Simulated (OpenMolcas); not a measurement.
# Er⁴⁺: CASSCF and CASPT2 terms and fine-structure levels

Which level of Er⁴⁺ lies lowest, and where do the others fall? The reference wave functions come first, then spin-orbit coupling, then second-order correlation under several settings.

Method: state-averaged CASSCF and CASPT2, spin-orbit coupling by RASSI with atomic mean-field integrals. Code: OpenMolcas 26.06.

## Step 1: The atom as given

```
Species                           : Er⁴⁺ (erbium, Z = 68, 64 electrons)
Basis                             : ANO-RCC-VDZ [7s6p4d2f], 59 functions
Scalar Hamiltonian                : X2C, point nucleus
Inactive shells                   : 1s 2s 2p 3s 3p 3d 4s 4p 4d 5s 5p
Active space                      : 10 electrons in 7 orbitals (4f)
Some configurations of this space : 4f¹⁰
Orbitals                          : optimised for the highest spin of each parity, averaged over all roots
```

Outer shells as boxes (Hund's rule):

4f10
```
4f [↑↓][↑↓][↑↓][↑ ][↑ ][↑ ][↑ ]
```

The work runs as a chain of OpenMolcas steps in one folder; each step below is one input file. Labels, J, g values, rates, χT and fits are worked out afterwards by a script from the matrices that RASSI stores.

## Step 2: GATEWAY and SEWARD: basis and integrals

Contents of a.inp:

```
&GATEWAY
Coord
1

Er 0.0 0.0 0.0
Basis=ANO-RCC-VDZ
Group=XYZ
NoMove
AngMom=0.0 0.0 0.0
AMFI
RX2C
&SEWARD
```

Started as:

```
$ OMP_NUM_THREADS=1 MOLCAS_MEM=2252 MOLCAS_PROJECT=a pymolcas a.inp > a.log
```

Log:

```text
Basis set label: ER.ANO-RCC...7S6P4D2F.

      Electronic valence basis set:
      ------------------
      Associated Effective Charge  68.000000 au
      Associated Actual Charge     68.000000 au
      Nuclear Model: Point charge

      Shell  nPrim  nBasis  Cartesian Spherical Contaminant
         s      25       7        X
         p      22       6        X
         d      15       4                 X
         f      11       2                 X
RX2C
                  Relativistic X2C integrals
                  Atomic mean-field integrals
```

## Step 3: CASSCF: quintets of even parity, 35 roots

Contents of a.inp:

```
&RASSCF
FileOrb=start.orb
Symmetry=1
Spin=5
nActEl=10 0 0
Inactive=15 12
Ras2=0 7
CIRoot=35 35 1
SDav=35
CIMx=300
Iter=120 100
PrWF=0.3
OrbListing=Nothing
MaxOrb=0
Atom
>>> COPY $Project.JobIph JOB001
```

start.orb holds the contracted functions of the basis, ordered by shell, or the orbitals of the step before.

Log, shortened:

```text
[...]
      Number of active orbitals                  7
[...]
      Spin quantum number                      2.0
[...]
      Active orbitals                            0   7
[...]
      Number of CSFs                            35
      Number of root(s) required                35
[...]
      Convergence after  9 iterations
[...]
      Natural orbitals and occupation numbers for root  1
      sym 2:   1.722017   1.267770   1.043687   1.193646   1.371095   1.797861   1.603925
      Natural orbitals and occupation numbers for root  2
      sym 2:   1.694817   1.302722   1.285347   1.846568   1.140295   1.620414   1.109838
      Natural orbitals and occupation numbers for root  3
      sym 2:   1.204143   1.141245   1.702088   1.770171   1.240181   1.758414   1.183759
::    RASSCF root number  1 Total energy: -13079.24392296
::    RASSCF root number  2 Total energy: -13079.24392296
::    RASSCF root number  3 Total energy: -13079.24392296
[...]
::    RASSCF root number 27 Total energy: -13079.10690633
::    RASSCF root number 28 Total energy: -13079.10690633
::    RASSCF root number 29 Total energy: -13079.10690633
::    RASSCF root number 30 Total energy: -13079.10690633
```

## Step 4: Reference wave functions, triplets of even parity, 132 roots

Contents of a.inp:

```
&RASSCF
FileOrb=start.orb
Symmetry=1
Spin=3
nActEl=10 0 0
Inactive=15 12
Ras2=0 7
CIRoot=132 132 1
SDav=210
CIMx=300
Iter=120 100
PrWF=0.3
OrbListing=Nothing
MaxOrb=0
Atom
CIOnly
>>> COPY $Project.JobIph JOB002
```

Log, shortened:

```text
[...]
      Number of active orbitals                  7
[...]
      Spin quantum number                      1.0
[...]
      Active orbitals                            0   7
[...]
      Number of CSFs                           210
      Number of root(s) required               132
[...]
      Natural orbitals and occupation numbers for root  1
      sym 2:   1.407381   1.399175   1.460576   1.448329   1.425211   1.440647   1.418681
      Natural orbitals and occupation numbers for root  2
      sym 2:   1.404485   1.449614   1.422474   1.415427   1.447800   1.425268   1.434932
      Natural orbitals and occupation numbers for root  3
      sym 2:   1.404144   1.411819   1.456230   1.430318   1.415115   1.450284   1.432090
::    RASSCF root number  1 Total energy: -13079.13965124
::    RASSCF root number  2 Total energy: -13079.13965124
::    RASSCF root number  3 Total energy: -13079.13965124
[...]
::    RASSCF root number 27 Total energy: -13079.09969159
::    RASSCF root number 28 Total energy: -13079.09969159
::    RASSCF root number 29 Total energy: -13079.09969159
::    RASSCF root number 30 Total energy: -13079.09969159
```

CIOnly: the orbitals of an earlier block are kept, and only the CI is solved.

## Step 5: State interaction with spin-orbit coupling

Contents of a.inp:

```
&RASSI
NrOfJobIphs=2 21 15
1 2 3 4 5 6 7 8 9 10 11 12 13 14 15 16 17 18 19 20 21
1 2 3 4 5 6 7 8 9 10 11 12 13 14 15
IphNames
JOB001
JOB002
EJob
SpinOrbit
DIPRint=1.0
SOCoupling=1000.0
Subsets=2
MEES
Property=10
'ANGMOM' 1 'ANGMOM' 2 'ANGMOM' 3 'MLTPL  1' 1 'MLTPL  1' 2 'MLTPL  1' 3
'AMFI' 1 'AMFI' 2 'AMFI' 3 'MLTPL  2' 6
SOProperty=3
'ANGMOM' 1 'ANGMOM' 2 'ANGMOM' 3
```

Log, shortened:

```text
SPIN-FREE ENERGIES:
  (Shifted by EMIN (a.u.) =     -13079.2439229552)
 SF State       Relative EMIN(au)   Rel lowest level(eV)    D:o, cm**(-1)      L_eff
     1             0.0000000000        0.0000000000              0.0000         6.0
     2             0.0000000000        0.0000000000              0.0000         6.0
     3             0.0000000000        0.0000000000              0.0000         6.0
     4             0.0000000000        0.0000000000              0.0000         6.0
     5             0.0000000000        0.0000000000              0.0000         6.0
     6             0.0000000000        0.0000000000              0.0000         6.0
     7             0.0000000000        0.0000000000              0.0000         6.0
     8             0.0000000000        0.0000000000              0.0000         6.0
     9             0.0000000000        0.0000000000              0.0000         6.0
    10             0.0000000000        0.0000000000              0.0000         6.0
[...]
Eigenvalues of complex Hamiltonian:
   -----------------------------------
  (Shifted by EMIN (a.u.) =     -13079.2439229552)
 SO State       Relative EMIN(au)   Rel lowest level(eV)    D:o, cm**(-1)     J-value
     1            -0.0442149018        0.0000000000              0.0000         7.1
     2            -0.0442149018        0.0000000000              0.0000         6.3
     3            -0.0442149018        0.0000000000              0.0000         7.1
     4            -0.0442149018        0.0000000000              0.0000         6.8
     5            -0.0442149018        0.0000000000              0.0000         7.0
     6            -0.0442149018        0.0000000000              0.0000         7.1
     7            -0.0442149018        0.0000000000              0.0000         4.7
     8            -0.0442149018        0.0000000000              0.0000         5.2
     9            -0.0442149018        0.0000000000              0.0000         6.9
    10            -0.0442149018        0.0000000000              0.0000         6.8
    11            -0.0442149018        0.0000000000              0.0000         7.4
[...]
```

These steps: 18 s of run time, 1 thread, shared host.

The roots that group into whole terms:

| configuration | term | E (cm⁻¹) |
| --- | --- | --- |
| 4f¹⁰ | ⁵I | 0.0 |
| 4f¹⁰ | ⁵S | 19137 |
| 4f¹⁰ | ⁵F | 19137 |
| 4f¹⁰ | ³K | 22885 |

Fine-structure levels, from the RASSI matrices grouped by J:

```
Configuration  Term  J  E (cm⁻¹)      g  Leading %
         4f¹⁰    ⁵I  8       0.0  1.243         94
         4f¹⁰    ⁵I  7      6274  1.174         97
         4f¹⁰    ⁵I  6     11466  1.070         99
         4f¹⁰    ⁵I  5     15666  0.900        100
         4f¹⁰    ⁵I  4     18978  0.599        100
```

The table of levels holds 5 of 14 computed; the rest, higher up, is left out.

The strongest lines between these levels (CASSCF energies, vacuum wavelengths; moments from the reference wave functions; branching within the model space):

| upper | lower | type | λ (nm) | A (s-1) | branching % |
| --- | --- | --- | --- | --- | --- |
| 4f¹⁰ ⁵I₇ | 4f¹⁰ ⁵I₈ | M1 | 1594 | 1.11e+01 | 100.0 |
| 4f¹⁰ ⁵I₆ | 4f¹⁰ ⁵I₇ | M1 | 1926 | 1.08e+01 | 100.0 |
| 4f¹⁰ ⁵I₅ | 4f¹⁰ ⁵I₆ | M1 | 2381 | 6.79e+00 | 100.0 |
| 4f¹⁰ ⁵I₄ | 4f¹⁰ ⁵I₅ | M1 | 3019 | 2.76e+00 | 100.0 |

## Step 6: CASPT2: IPEA 0.6, real shift 0.5 (closed shells correlated: 4d 5s 5p)

Contents of a.inp:

```
>>> COPY JOB001 $Project.JobIph
&CASPT2
Multistate=21 1 2 3 4 5 6 7 8 9 10 11 12 13 14 15 16 17 18 19 20 21
NoMult
Frozen=9 9
IPEA=0.6
Shift=0.5
MaxIter=60
WThr=0.0 0.3 0.05
PrWF=0.5
NoMix
>>> COPY JOB002 $Project.JobIph
&CASPT2
Multistate=15 1 2 3 4 5 6 7 8 9 10 11 12 13 14 15
NoMult
Frozen=9 9
IPEA=0.6
Shift=0.5
MaxIter=60
WThr=0.0 0.3 0.05
PrWF=0.5
NoMix
```

Log:

```text
Orbital specifications:
      -----------------------

      Symmetry species                           1   2
                                                ag  au
      Frozen orbitals                            9   9
      Inactive orbitals                          6   3
      Active orbitals                            0   7
      Secondary orbitals                        12  13
      Deleted orbitals                           0   0
      Number of basis functions                 27  32
Type of calculation                        SS-CASPT2
      Fock operator                              state-specific
      IPEA shift                                 0.60
      Real shift                                 0.50
      Imaginary shift                            0.00
      The input orbitals will be transformed to quasi-canonical
Reference energy:      -13079.2439229552
      E2 (Non-variational):      -0.4801284023
      Shift correction:          -0.0346263028
      E2 (Variational):          -0.5147547051
      Total energy:          -13079.7586776603
      Residual norm:              0.0000001888
      Reference weight:           0.93523
      Contributions to the CASPT2 correlation energy
      Active & Virtual Only:         -0.1390493277
      One Inactive Excited:          -0.1381088706
      Two Inactive Excited:          -0.2029702039
Reference energy:      -13079.2439229552
      E2 (Non-variational):      -0.4800839090
      Shift correction:          -0.0346195061
      E2 (Variational):          -0.5147034150
      Total energy:          -13079.7586263702
      Residual norm:              0.0000001699
      Reference weight:           0.93524
      Contributions to the CASPT2 correlation energy
      Active & Virtual Only:         -0.1390301116
      One Inactive Excited:          -0.1381309691
      Two Inactive Excited:          -0.2029228283
::    CASPT2 Root  1     Total energy: -13079.75867766
::    CASPT2 Root  2     Total energy: -13079.75862637
::    CASPT2 Root  3     Total energy: -13079.75838468
::    CASPT2 Root  4     Total energy: -13079.75898050
::    CASPT2 Root  5     Total energy: -13079.75883921
::    CASPT2 Root  6     Total energy: -13079.75828326
::    CASPT2 Root  7     Total energy: -13079.75848538
::    CASPT2 Root  8     Total energy: -13079.75837984
::    CASPT2 Root  9     Total energy: -13079.75895895
::    CASPT2 Root 10     Total energy: -13079.75862507
::    CASPT2 Root 11     Total energy: -13079.75791656
::    CASPT2 Root 12     Total energy: -13079.75916343
::    CASPT2 Root 13     Total energy: -13079.75879776
::    CASPT2 Root 14     Total energy: -13079.68589620
::    CASPT2 Root 15     Total energy: -13079.68594366
::    CASPT2 Root 16     Total energy: -13079.68549552
::    CASPT2 Root 17     Total energy: -13079.68526831
::    CASPT2 Root 18     Total energy: -13079.68505815
::    CASPT2 Root 19     Total energy: -13079.68552830
::    CASPT2 Root 20     Total energy: -13079.68551121
::    CASPT2 Root 21     Total energy: -13079.68514491
Orbital specifications:
      -----------------------

      Symmetry species                           1   2
                                                ag  au
      Frozen orbitals                            9   9
      Inactive orbitals                          6   3
      Active orbitals                            0   7
      Secondary orbitals                        12  13
      Deleted orbitals                           0   0
      Number of basis functions                 27  32
Type of calculation                        SS-CASPT2
      Fock operator                              state-specific
      IPEA shift                                 0.60
      Real shift                                 0.50
      Imaginary shift                            0.00
      The input orbitals will be transformed to quasi-canonical
Reference energy:      -13079.1396512369
      E2 (Non-variational):      -0.4804542284
      Shift correction:          -0.0345056804
      E2 (Variational):          -0.5149599088
      Total energy:          -13079.6546111457
      Residual norm:              0.0000001753
      Reference weight:           0.93544
      Contributions to the CASPT2 correlation energy
      Active & Virtual Only:         -0.1393975098
      One Inactive Excited:          -0.1373349207
      Two Inactive Excited:          -0.2037217978
Reference energy:      -13079.1396512369
      E2 (Non-variational):      -0.4803524090
      Shift correction:          -0.0344942057
      E2 (Variational):          -0.5148466147
      Total energy:          -13079.6544978516
      Residual norm:              0.0000002003
      Reference weight:           0.93546
      Contributions to the CASPT2 correlation energy
      Active & Virtual Only:         -0.1393868584
      One Inactive Excited:          -0.1372426611
      Two Inactive Excited:          -0.2037228895
::    CASPT2 Root  1     Total energy: -13079.65461115
::    CASPT2 Root  2     Total energy: -13079.65449785
::    CASPT2 Root  3     Total energy: -13079.65447756
::    CASPT2 Root  4     Total energy: -13079.65456359
::    CASPT2 Root  5     Total energy: -13079.65451361
::    CASPT2 Root  6     Total energy: -13079.65472892
::    CASPT2 Root  7     Total energy: -13079.65458921
::    CASPT2 Root  8     Total energy: -13079.65474850
::    CASPT2 Root  9     Total energy: -13079.65466252
::    CASPT2 Root 10     Total energy: -13079.65445548
::    CASPT2 Root 11     Total energy: -13079.65467854
::    CASPT2 Root 12     Total energy: -13079.65466742
::    CASPT2 Root 13     Total energy: -13079.65452554
::    CASPT2 Root 14     Total energy: -13079.65478380
::    CASPT2 Root 15     Total energy: -13079.65469951
```

This run took 7.2 s in all on 1 thread, shared host.


Fine-structure levels, from the RASSI matrix with the averaged CASPT2 term energies on its diagonal:

| Configuration | Term | J | E (cm⁻¹) | g | Leading % |
| --- | --- | --- | --- | --- | --- |
| 4f¹⁰ | ⁵I | 8 | 0.0 | 1.243 | 94 |
| 4f¹⁰ | ⁵I | 7 | 6280 | 1.174 | 97 |
| 4f¹⁰ | ⁵I | 6 | 11470 | 1.070 | 99 |
| 4f¹⁰ | ⁵I | 5 | 15670 | 0.900 | 100 |
| 4f¹⁰ | ⁵I | 4 | 18980 | 0.599 | 100 |
| 4f¹⁰ | ⁵F | 5 | 21780 | 1.401 | 100 |

(Part 1 of 2 ends here.)
